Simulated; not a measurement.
# TiO2: interstitial N

What does interstitial N do to the electrons of TiO2 (C2/m host)? The defect is relaxed in a supercell and its densities are compared with the perfect crystal's.

Computed with an electronic-structure code (DFT PBE, scalar-relativistic, plane waves, PAW, unless a step's input says otherwise).

**1. The structure to begin with**

The structure is monoclinic, space group C2/m (No. 12). The conventional cell has a = 12.307 Å, b = 3.767 Å, c = 6.616 Å, α = 90.00°, β = 106.95°, γ = 90.00°. Around Ti (site symmetry m) lie 5 O at 1.78 to 2.03 Å. Around Ti (site symmetry m) lie 6 O at 1.86 to 2.16 Å. O (site symmetry m) is surrounded by 3 Ti at 1.86 to 2.16 Å. O (site symmetry m) has 3 Ti at 1.94 to 2.03 Å in its first shell of neighbours. O (site symmetry m) has 2 Ti at 1.78 to 1.87 Å in its first shell of neighbours. O (site symmetry m) has 3 Ti at 1.96 to 2.16 Å in its first shell of neighbours.

Structure file:

```cif
data_structure
_symmetry_space_group_name_H-M 'C2/m'
_symmetry_Int_Tables_number 12
_cell_length_a 12.3072
_cell_length_b 3.7669
_cell_length_c 6.6162
_cell_angle_alpha 90.000
_cell_angle_beta 106.945
_cell_angle_gamma 90.000
_cell_volume 293.41
loop_
_atom_site_label
_atom_site_type_symbol
_atom_site_symmetry_multiplicity
_atom_site_Wyckoff_symbol
_atom_site_fract_x
_atom_site_fract_y
_atom_site_fract_z
_atom_site_occupancy
Ti1 Ti 4 i 0.80471 0.00000 0.71624 1
Ti2 Ti 4 i 0.59993 0.50000 0.71040 1
O1 O 4 i 0.55835 0.50000 0.36998 1
O2 O 4 i 0.63807 0.00000 0.70660 1
O3 O 4 i 0.63281 0.50000 0.00471 1
O4 O 4 i 0.73651 0.00000 0.34750 1
```

The runs take a perfect supercell of 48 atoms; the defect goes to fractional position (0.083, 0.250, 0.417).

**2. The perfect supercell**

File input.yaml:

```yaml
crystal:
  lattice:
    - [0.0, -7.533873, 0.0]
    - [-4.225251, -1.883468, -6.328967]
    - [8.081903, -1.883468, -6.328967]
  atoms:
    - { symbol: Ti, position: [0.17906, 0.837166, 0.446595] }
    - { symbol: Ti, position: [0.67906, 0.837166, 0.446595] }
    - { symbol: Ti, position: [0.42906, 0.337166, 0.946595] }
    - { symbol: Ti, position: [0.92906, 0.337166, 0.946595] }
    - { symbol: Ti, position: [0.1776, 0.544871, 0.74473] }
    - { symbol: Ti, position: [0.4276, 0.044871, 0.24473] }
    - { symbol: Ti, position: [0.6776, 0.544871, 0.74473] }
    - { symbol: Ti, position: [0.9276, 0.044871, 0.24473] }
    - { symbol: Ti, position: [0.07094, 0.662834, 0.053405] }
    - { symbol: Ti, position: [0.570941, 0.662832, 0.053405] }
    - { symbol: Ti, position: [0.32094, 0.162834, 0.553405] }
    - { symbol: Ti, position: [0.82094, 0.162834, 0.553405] }
    - { symbol: Ti, position: [0.0724, 0.955129, 0.75527] }
    - { symbol: Ti, position: [0.3224, 0.455129, 0.25527] }
    - { symbol: Ti, position: [0.5724, 0.955129, 0.75527] }
    - { symbol: Ti, position: [0.8224, 0.455129, 0.25527] }
    - { symbol: O, position: [0.092495, 0.756657, 0.873363] }
    - { symbol: O, position: [0.342495, 0.256657, 0.373363] }
    - { symbol: O, position: [0.592495, 0.756657, 0.873363] }
    - { symbol: O, position: [0.842495, 0.256657, 0.373363] }
    - { symbol: O, position: [0.176651, 0.008628, 0.284768] }
    - { symbol: O, position: [0.676651, 0.008629, 0.284768] }
    - { symbol: O, position: [0.426651, 0.508629, 0.784768] }
    - { symbol: O, position: [0.926651, 0.508629, 0.784767] }
    - { symbol: O, position: [0.001177, 0.864835, 0.130457] }
    - { symbol: O, position: [0.501177, 0.864834, 0.130457] }
    - { symbol: O, position: [0.251177, 0.364834, 0.630457] }
    - { symbol: O, position: [0.751177, 0.364834, 0.630457] }
    - { symbol: O, position: [0.157505, 0.743343, 0.626637] }
    - { symbol: O, position: [0.407505, 0.243342, 0.126637] }
    - { symbol: O, position: [0.657505, 0.743342, 0.626637] }
    - { symbol: O, position: [0.907505, 0.243342, 0.126637] }
    - { symbol: O, position: [0.086875, 0.089738, 0.562762] }
    - { symbol: O, position: [0.336875, 0.589738, 0.062762] }
    - { symbol: O, position: [0.586875, 0.089738, 0.562762] }
    - { symbol: O, position: [0.836875, 0.589739, 0.062761] }
    - { symbol: O, position: [0.248823, 0.635165, 0.369543] }
    - { symbol: O, position: [0.748823, 0.635166, 0.369543] }
    - { symbol: O, position: [0.498823, 0.135165, 0.869543] }
    - { symbol: O, position: [0.998823, 0.135165, 0.869543] }
    - { symbol: O, position: [0.163125, 0.410261, 0.937239] }
    - { symbol: O, position: [0.413125, 0.910261, 0.437239] }
    - { symbol: O, position: [0.663125, 0.410261, 0.937239] }
    - { symbol: O, position: [0.913125, 0.910261, 0.437239] }
    - { symbol: O, position: [0.073349, 0.491372, 0.215232] }
    - { symbol: O, position: [0.573349, 0.491371, 0.215232] }
    - { symbol: O, position: [0.323349, 0.991371, 0.715232] }
    - { symbol: O, position: [0.823349, 0.991371, 0.715233] }
basis:
  ecutwfc: 420
  fft_grid_basis: typed
kpoints:
  mp_grid: { grid: [2, 2, 1] }
hamiltonian:
  xc: pbe
  pseudopotentials: { kind: paw }
scf:
  occupations: { method: gaussian, width: 0.05 }
output:
  forces: true
  stress: false
  eigenvalues: true
  bader: false
  write_density: true
  volumetric_format: npy
```

Run with:

```
$ dft run input.yaml --threads 4 --pin off --max-ram 10240MiB --backend cpu --events-out ev --progress --plain --runs-dir out
```

The program printed, shortened:

```text
Warning: the atoms were moved onto the symmetric positions of the space group found under crystal.symmetry.tolerance 1.0e-5 (fractional; no operation is sought that the atoms, as they stand in a round, miss by more than twice it, and no atom is moved by as much as it), and the run uses [...]
Warning: RAYON_NUM_THREADS=4 ignored (pool sized by the plan → 4); use --threads N
[...]
Pseudopotentials: kind: paw
Pseudopotential: Ti, paw, valence charge 12, recommended cutoff 420 eV (normal), Ti.paw
Pseudopotential: O, paw, valence charge 6, recommended cutoff 420 eV (normal), O.paw
Functional definition: PBE
[...]
Crystal: 48 atoms, lattice volume = 586.825 Å³
Basis set: ecut = 420 eV, 11453 PW (Γ), exchange–correlation on 108×108×144 points (8 copies of the dense FFT grid, shifted against one another)
[...]
k-points: 4
[...]
SCF iter   1: F=—  HF=-58220.289552 eV  |F-HF|=—  |Δ(HF+E_count)|=         —  Δρ=4.85e-3  dr2=1.22e-1  ethr=1.77e-3  ⟨swp⟩=5.0  Hψ=3608  notcnv=0  defer=16
[...]
SCF iter  11: F=-58220.280924 eV  HF=-58220.280924 eV  |F-HF|=8.21e-9  |Δ(HF+E_count)|=   6.62e-8  Δρ=2.67e-6  dr2=4.89e-8  ethr=2.60e-11  ⟨swp⟩=9.2  Hψ=3381  notcnv=0
[...]
SCF converged after 11 iterations
Free energy (F): -58220.280924 eV
[...]
E sigma→0 (E₀):  -58220.280924 eV
Fermi energy:    7.523029 eV
[...]
--- Forces (eV/Å), atoms counted from 1 ---
  atom   1  Ti     0.04837198    -0.00816124     0.18209428
  atom   2  Ti     0.04837198    -0.00816124     0.18209428
  atom   3  Ti     0.04837198    -0.00816124     0.18209428
  atom   4  Ti     0.04837198    -0.00816124     0.18209428
  atom   5  Ti    -0.01313677     0.01270152     0.06587436
  atom   6  Ti    -0.01313677     0.01270152     0.06587436
  atom   7  Ti    -0.01313677     0.01270152     0.06587436
  atom   8  Ti    -0.01313677     0.01270152     0.06587436
[...]
--- Band table (eV) ---
[...]
```

Run time: 9.5 s. Hardware: 4 threads of Intel Xeon Platinum 8259CL at 2.50GHz (Skylake/Cascade Lake), shared host; peak memory 2.7 GiB.

**3. Relaxing the defect cell**

Atoms within 3.2 Å of the site are nudged at random by about 0.03 Å, and the nearest get small starting moments, so that symmetry and spin can break.

File input.yaml:

```yaml
crystal:
  lattice:
    - [0.0, -7.533873, 0.0]
    - [-4.225251, -1.883468, -6.328967]
    - [8.081903, -1.883468, -6.328967]
  atoms:
    - { symbol: Ti, position: [0.1801582321, 0.8350091773, 0.4423914713] }
    - { symbol: Ti, position: [0.67906, 0.837166, 0.446595] }
    - { symbol: Ti, position: [0.42906, 0.337166, 0.946595] }
    - { symbol: Ti, position: [0.92906, 0.337166, 0.946595] }
    - { symbol: Ti, position: [0.1776, 0.544871, 0.74473] }
    - { symbol: Ti, position: [0.4245785783, 0.048712384, 0.2467342865] }
    - { symbol: Ti, position: [0.6776, 0.544871, 0.74473] }
    - { symbol: Ti, position: [0.9249305496, 0.0445169652, 0.2440175867] }
    - { symbol: Ti, position: [0.07094, 0.662834, 0.053405] }
    - { symbol: Ti, position: [0.570941, 0.662832, 0.053405] }
    - { symbol: Ti, position: [0.3158580346, 0.1584560473, 0.5556174629] }
    - { symbol: Ti, position: [0.8185457594, 0.1612827285, 0.5568858654] }
    - { symbol: Ti, position: [0.0724, 0.955129, 0.75527] }
    - { symbol: Ti, position: [0.3225438732, 0.4560706787, 0.2547392351] }
    - { symbol: Ti, position: [0.5724, 0.955129, 0.75527] }
    - { symbol: Ti, position: [0.8218580635, 0.4511013828, 0.2559316417] }
    - { symbol: O, position: [0.092495, 0.756657, 0.873363] }
    - { symbol: O, position: [0.3524877446, 0.2505197559, 0.372627455], spin: 0.5 }
    - { symbol: O, position: [0.592495, 0.756657, 0.873363] }
    - { symbol: O, position: [0.8451634473, 0.2504956845, 0.3746709232], spin: 0.5 }
    - { symbol: O, position: [0.171003885, 0.0159513732, 0.2945905486] }
    - { symbol: O, position: [0.676651, 0.008629, 0.284768] }
    - { symbol: O, position: [0.426651, 0.508629, 0.784768] }
    - { symbol: O, position: [0.926651, 0.508629, 0.784767] }
    - { symbol: O, position: [0.001177, 0.864835, 0.130457] }
    - { symbol: O, position: [0.501177, 0.864834, 0.130457] }
    - { symbol: O, position: [0.2463488336, 0.3654203969, 0.6272903337] }
    - { symbol: O, position: [0.7502379039, 0.3645807402, 0.6285829221] }
    - { symbol: O, position: [0.157505, 0.743343, 0.626637] }
    - { symbol: O, position: [0.407505, 0.243342, 0.126637] }
    - { symbol: O, position: [0.657505, 0.743342, 0.626637] }
    - { symbol: O, position: [0.907505, 0.243342, 0.126637] }
    - { symbol: O, position: [0.0828480494, 0.0925273148, 0.5610930415], spin: 0.5 }
    - { symbol: O, position: [0.336875, 0.589738, 0.062762] }
    - { symbol: O, position: [0.586875, 0.089738, 0.562762] }
    - { symbol: O, position: [0.836875, 0.589739, 0.062761] }
    - { symbol: O, position: [0.248823, 0.635165, 0.369543] }
    - { symbol: O, position: [0.748823, 0.635166, 0.369543] }
    - { symbol: O, position: [0.498823, 0.135165, 0.869543] }
    - { symbol: O, position: [0.998823, 0.135165, 0.869543] }
    - { symbol: O, position: [0.163125, 0.410261, 0.937239] }
    - { symbol: O, position: [0.4098420211, 0.9145345491, 0.4353554922] }
    - { symbol: O, position: [0.663125, 0.410261, 0.937239] }
    - { symbol: O, position: [0.9179890467, 0.9096752065, 0.4316008461] }
    - { symbol: O, position: [0.0714010085, 0.4915771977, 0.2180483466] }
    - { symbol: O, position: [0.573349, 0.491371, 0.215232] }
    - { symbol: O, position: [0.323349, 0.991371, 0.715232] }
    - { symbol: O, position: [0.823349, 0.991371, 0.715233] }
    - { symbol: "N", position: [0.0834024163, 0.2499517815, 0.4140311798], spin: 0.5 }
magnetization:
  spin_polarized: true
basis:
  ecutwfc: 420
  fft_grid_basis: typed
kpoints:
  mp_grid: { grid: [2, 2, 1] }
hamiltonian:
  xc: pbe
  pseudopotentials: { kind: paw }
scf:
  occupations: { method: gaussian, width: 0.05 }
output:
  forces: true
  stress: false
  eigenvalues: false
  bader: false
  write_density: false
  volumetric_format: npy
  populations: true
relax:
  adjacent_minimum: "off"
  max_steps: 30
  f_tol: 0.05
```

Run with:

```
$ dft run input.yaml --threads 4 --pin off --max-ram 10240MiB --backend cpu --events-out ev --progress --plain --runs-dir out
```

The program printed:

```text
settings of this run that can trade accuracy for cost: output.eigenvalues: false. Do not mix this run's numbers with those of runs without the same settings; the input reference describes each key
Warning: RAYON_NUM_THREADS=4 ignored (pool sized by the plan → 4); use --threads N
Engine: dft, x86_64-unknown-linux-gnu
[... 3 set-up lines as earlier in the session ...]
Pseudopotential: N, paw, valence charge 5, recommended cutoff 420 eV (normal), N.paw
[... 1 set-up line as earlier in the session ...]
  parameter kappa = 0.804
  parameter beta = 0.06672455060314922
  exchange = pbe_x(kappa = kappa, mu = beta*pi^2/3)
  correlation = pbe_c(beta = beta)
Crystal: 49 atoms, lattice volume = 586.825 Å³
Basis set: ecut = 420 eV, 11453 PW (Γ), exchange–correlation on 108×108×144 points (8 copies of the dense FFT grid, shifted against one another)
Bands: 245, of which v1, the nominal top of the filled ones, is band 195 counted from 1 (194 counted from 0)
Symmetry: 1 space group operations
Space group: P1 (ITA 1), of the structure as read, at distance tolerance 8.4e-5 Å
Magnetic group: BNS 1.1 (UNI 1), of the structure as read, at distance tolerance 8.4e-5 Å
k-points: 4
Non-local potential: Ti, projectors of the file, l = 0: 3, l = 1: 2, l = 2: 3, l = 3: 1
Non-local potential: O, projectors of the file, l = 0: 2, l = 1: 2, l = 2: 1
Non-local potential: N, projectors of the file, l = 0: 2, l = 1: 2, l = 2: 1
PAW form: soft (Blöchl's): semilocal exchange-correlation on the pseudo side does not see the compensation charge
PAW one-centre angular grid: Ti, 590 points (default); XC on 64 Gauss nodes
PAW one-centre angular grid: O, 110 points (default); XC on 64 Gauss nodes
PAW one-centre angular grid: N, 110 points (default); XC on 64 Gauss nodes
Initial density: superposition of atomic densities (chi_scale 0.1, normalization cell, long waves kept (reshape's long-wave potential 0.09 eV rms))
Starting moments: Σ|m| = 2 μB on 4 of 49 sites
Initial wavefunctions: pseudopotential atomic-orbital guess
Functional: x = pbe(κ = 0.804, μ = 0.2195149727645171), c = pbe(β = 0.06672455060314922)
SCF iter   1: F=—  HF=-58595.756503 eV  |F-HF|=—  |Δ(HF+E_count)|=         —  Δρ=3.48e-2 (↑3.48e-2 ↓3.14e-2)  dr2=3.28e1  dr2_m=4.98e-1  M=0.808 μB ∫|m|=1.270 μB  β_m=0.30  ethr=3.10e-3  ⟨swp⟩=5.0  Hψ=7349  notcnv=0  defer=1
Mixer restart at iter 1: flushing history
preconditioner: auto → Kerker (q_TF=auto, 2.548 Å⁻¹)  [metal: Δε(μ)=0.012 eV  Ē_g=9.661 eV  σ=0.050 eV  W_gap=0.14  n_scr=158 (ndim 8)  ℏωp=24.8 eV  f_vac=0.043  D(μ)=19.18/eV (n_scr^D=136)]
spin=Collinear: Kerker preconditioning applied to the charge; magnetization (m = ρ↑ − ρ↓) channel mixes plain (no charge-response kernel on spin).
SCF iter   2: F=—  HF=-58593.574260 eV  |F-HF|=—  |Δ(HF+E_count)|=    2.18e0  Δρ=2.31e-2 (↑2.31e-2 ↓2.21e-2)  dr2=1.58e1  dr2_m=3.10e-1  M=0.987 μB ∫|m|=1.221 μB  β_m=0.55  ethr=3.10e-3  ⟨swp⟩=2.0  Hψ=2360  notcnv=0  defer=304
SCF iter   3: F=—  HF=-58595.077992 eV  |F-HF|=—  |Δ(HF+E_count)|=    1.50e0  Δρ=1.29e-2 (↑1.29e-2 ↓1.18e-2)  dr2=4.45e0  dr2_m=1.34e-1  M=1.593 μB ∫|m|=1.634 μB  β_m=0.64  ethr=3.10e-3  ⟨swp⟩=3.0  Hψ=3220  notcnv=0  defer=305
SCF iter   4: F=—  HF=-58595.738599 eV  |F-HF|=—  |Δ(HF+E_count)|=   6.61e-1  Δρ=8.40e-3 (↑8.40e-3 ↓6.67e-3)  dr2=1.90e0  dr2_m=7.81e-2  M=1.782 μB ∫|m|=1.823 μB  β_m=0.77  ethr=1.14e-3  ⟨swp⟩=2.0  Hψ=3379  notcnv=0  defer=325
SCF iter   5: F=—  HF=-58595.707179 eV  |F-HF|=—  |Δ(HF+E_count)|=   3.14e-2  Δρ=5.63e-3 (↑5.28e-3 ↓5.63e-3)  dr2=8.70e-1  dr2_m=3.25e-2  M=2.147 μB ∫|m|=2.189 μB  β_m=0.77  ethr=4.89e-4  ⟨swp⟩=2.2  Hψ=2838  notcnv=0  defer=325
SCF iter   6: F=—  HF=-58595.701735 eV  |F-HF|=—  |Δ(HF+E_count)|=   5.44e-3  Δρ=7.19e-3 (↑5.22e-3 ↓7.19e-3)  dr2=5.73e-1  dr2_m=1.05e-1  M=2.813 μB ∫|m|=2.845 μB  β_m=0.88  ethr=2.24e-4  ⟨swp⟩=2.1  Hψ=3167  notcnv=0  defer=332
[... 117 lines left out ...]
    - { symbol: O, position: [0.8400286219066493, 0.2533610280700942, 0.37245726002372304] }
    - { symbol: O, position: [0.17715273574065626, 0.006550910243097979, 0.2841494192155012] }
    - { symbol: O, position: [0.6774929425689985, 0.004693741004074992, 0.2832186012430047] }
    - { symbol: O, position: [0.4260061234238289, 0.5071255459963364, 0.7872945574678628] }
    - { symbol: O, position: [0.9288074036060185, 0.5008061155307997, 0.7827330667417014] }
    - { symbol: O, position: [0.0025730390393206015, 0.8608007106393033, 0.12957933638462607] }
    - { symbol: O, position: [0.5015330121282888, 0.8597934285828257, 0.1302288187199462] }
    - { symbol: O, position: [0.26501827820084534, 0.3530722135122706, 0.6365117007321215] }
    - { symbol: O, position: [0.7394123562450318, 0.3523709248130153, 0.6369142238185778] }
    - { symbol: O, position: [0.1621906263174352, 0.7361204847867687, 0.6240551567664344] }
    - { symbol: O, position: [0.4076153758698959, 0.23798441347611274, 0.12499261080592079] }
    - { symbol: O, position: [0.6574445355489706, 0.7346092971320752, 0.6241189748964935] }
    - { symbol: O, position: [0.9103339753611583, 0.23778645385731131, 0.125054928057559] }
    - { symbol: O, position: [0.08698004848848484, 0.08692794024732942, 0.562692250917586] }
    - { symbol: O, position: [0.3375341318452542, 0.5864597304855331, 0.06084972674958594] }
    - { symbol: O, position: [0.5896364353334955, 0.08067376110645208, 0.5604846507199158] }
    - { symbol: O, position: [0.8380939081052844, 0.5863875708688391, 0.06097033594466089] }
    - { symbol: O, position: [0.2627838002222652, 0.6374016004005965, 0.3598039050024636] }
    - { symbol: O, position: [0.7381205590410191, 0.6364746027234299, 0.360336720687493] }
    - { symbol: O, position: [0.5009393866374202, 0.13005292733147666, 0.8663221700729917] }
    - { symbol: O, position: [1.0003095747565804, 0.1288754245934921, 0.8670151089343312] }
    - { symbol: O, position: [0.16452989051396383, 0.40343559388841377, 0.935695812496777] }
    - { symbol: O, position: [0.41313751445543134, 0.9089018080547814, 0.4361353212652248] }
    - { symbol: O, position: [0.6652382489597869, 0.4032060341941796, 0.93579425833095] }
    - { symbol: O, position: [0.9157574599902238, 0.9026198742834631, 0.4339155110221108] }
    - { symbol: O, position: [0.07402230665240558, 0.4887344932596074, 0.21364593380022087] }
    - { symbol: O, position: [0.576609635195202, 0.4828878736339818, 0.20945920394353015] }
    - { symbol: O, position: [0.3253022919322748, 0.98483061240761, 0.7132693069280394] }
    - { symbol: O, position: [0.8254969310664947, 0.9834211310917198, 0.7125301359589676] }
    - { symbol: N, position: [0.0026661876700650178, 0.49098143483411283, 0.49699495185707365] }
--- Löwdin populations: 49 sites ---
  site symbol       q [e]    m [muB]
     0     Ti     10.6600    -0.0005
     1     Ti     10.6568    -0.0004
     2     Ti     10.6533     0.0001
     3     Ti     10.6538     0.0020
     4     Ti     10.6421    -0.0034
     5     Ti     10.6393     0.0009
     6     Ti     10.6435    -0.0032
     7     Ti     10.6406     0.0023
     8     Ti     10.6539     0.0023
     9     Ti     10.6535     0.0001
    10     Ti     10.6570    -0.0016
    11     Ti     10.6602    -0.0017
    12     Ti     10.6407     0.0023
    13     Ti     10.6435    -0.0041
    14     Ti     10.6393     0.0007
    15     Ti     10.6421    -0.0042
    16      O      6.6431     0.0008
    17      O      6.6421     0.0152
    18      O      6.6418     0.0001
    19      O      6.6447     0.0152
    20      O      6.6524     0.0004
    21      O      6.6516     0.0015
    22      O      6.6414     0.0019
    23      O      6.6547     0.0127
    24      O      6.5401     0.0005
    25      O      6.5408     0.0005
    26      O      6.5301     0.0319
    27      O      6.5272     0.0315
    28      O      6.6452     0.0131
    29      O      6.6416     0.0001
    30      O      6.6425     0.0130
    31      O      6.6430     0.0008
    32      O      6.7078     0.0090
    33      O      6.7059     0.0004
    34      O      6.6989     0.0012
    35      O      6.7058     0.0009
    36      O      6.5275     0.0306
    37      O      6.5303     0.0311
    38      O      6.5408     0.0004
    39      O      6.5400     0.0004
    40      O      6.7057     0.0009
    41      O      6.6994     0.0012
    42      O      6.7060     0.0003
    43      O      6.7079     0.0076
    44      O      6.6542     0.0140
    45      O      6.6412     0.0017
    46      O      6.6516     0.0014
    47      O      6.6521     0.0004
    48      N      5.0905     2.7705
  spilling = 0.003271 (of n_electrons = 389.000000)
settings of this run that can trade accuracy for cost: output.eigenvalues: false. Do not mix this run's numbers with those of runs without the same settings; the input reference describes each key
```

It took 4 min on 4 threads of Intel Xeon Platinum 8259CL at 2.50GHz (Skylake/Cascade Lake), shared host; peak memory 3.2 GiB.

```csv
step,energy from step 1 (eV),largest force component (eV/Å)
1,0.000,3.572
2,-1.137,1.803
3,-1.731,1.071
4,-1.975,0.755
5,-2.148,0.691
6,-2.303,0.572
7,-2.425,0.460
8,-2.521,0.358
9,-2.588,0.222
10,-2.631,0.128
11,-2.651,0.055
12,-2.655,0.014
```

[end of part 1 of 3]
